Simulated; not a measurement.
Program: an electronic-structure code.

input.yaml

```yaml
accuracy: low
crystal:
  lattice:
    - [-3.256981, -1.880419, 5.217103]
    - [3.256981, -1.880419, 5.217103]
    - [0.0, 3.760838, 5.217103]
  atoms:
    - { symbol: Co, position: [1.06941503, 1.04998911, 0.89842851] }
    - { symbol: Co, position: [0.58926763, 0.4070146, 0.42107776] }
    - { symbol: O, position: [0.33062427, 0.35267794, 0.44341321] }
    - { symbol: O, position: [0.80649969, 0.84455956, 0.9847899] }
    - { symbol: Co, position: [0.50606177, 0.45501344, 1.06460726] }
    - { symbol: Co, position: [0.97926094, 0.82300404, 0.67797168] }
    - { symbol: O, position: [0.97609566, 0.76301155, 0.43390398] }
    - { symbol: O, position: [0.27621972, 0.29598394, 1.04887847] }
    - { symbol: Co, position: [0.44092624, 0.97230949, 0.52439155] }
    - { symbol: Co, position: [0.97136583, 0.4109847, 1.08976818] }
    - { symbol: O, position: [0.82228188, 0.33817219, 0.8731541] }
    - { symbol: O, position: [0.25778232, 0.85539807, 0.52173537] }
    - { symbol: Co, position: [0.96088957, 0.51841752, 0.39008122] }
    - { symbol: Co, position: [0.39197306, 1.00749063, 1.04883883] }
    - { symbol: O, position: [0.37035175, 0.76977616, 0.93956372] }
    - { symbol: O, position: [0.93602486, 0.23188223, 0.39925164] }
basis:
  ecutwfc: 420.0
kpoints:
  mp_grid: { grid: [3, 3, 3] }
hamiltonian:
  xc: pbe
  dispersion: d3bj
  pseudopotentials: { kind: paw, paw: { folder: soft_1 } }
scf:
  occupations: { method: fermi_dirac, width: 0.3 }
  lower_state_search: "off"
  convergence: { dr2_threshold: 0.01 }
  max_iter: 54
md:
  timestep: 1.5
  n_steps: 200
  ensemble: npt_langevin
  temperature: 2450.0
  initial_velocities: maxwell_boltzmann
  seed: 499735
  friction: 0.05
  pressure: 20.0
  fix_cell: [angles]
```

Command:

```bash
$ dft run input.yaml --threads 4 --pin off --max-ram 10240MiB --backend cpu --events-out ev --progress --plain --runs-dir out
```

Problem. What happens?

Solution. The input was rejected before any iteration.

```
Error: invalid value for `md.fix_cell`: [angles] moves the lengths of a cell of three orthogonal vectors, or of a hexagonal pair and its axis, to one part in 10,000 — type the conventional cell (crystal.reduce_to_primitive: false), its vectors to more digits where they are rounded, or move the angles too (md.fix_cell: [])
```

Time and hardware: a run of the PBE-D3(BJ) dynamics calculation behind this (16 atoms in its input) lasted 0.06 s of wall time on 4 threads of Arm Neoverse V1, with a peak memory of 0.086 GiB. The host was shared, so the time is rough. The program was a development build.
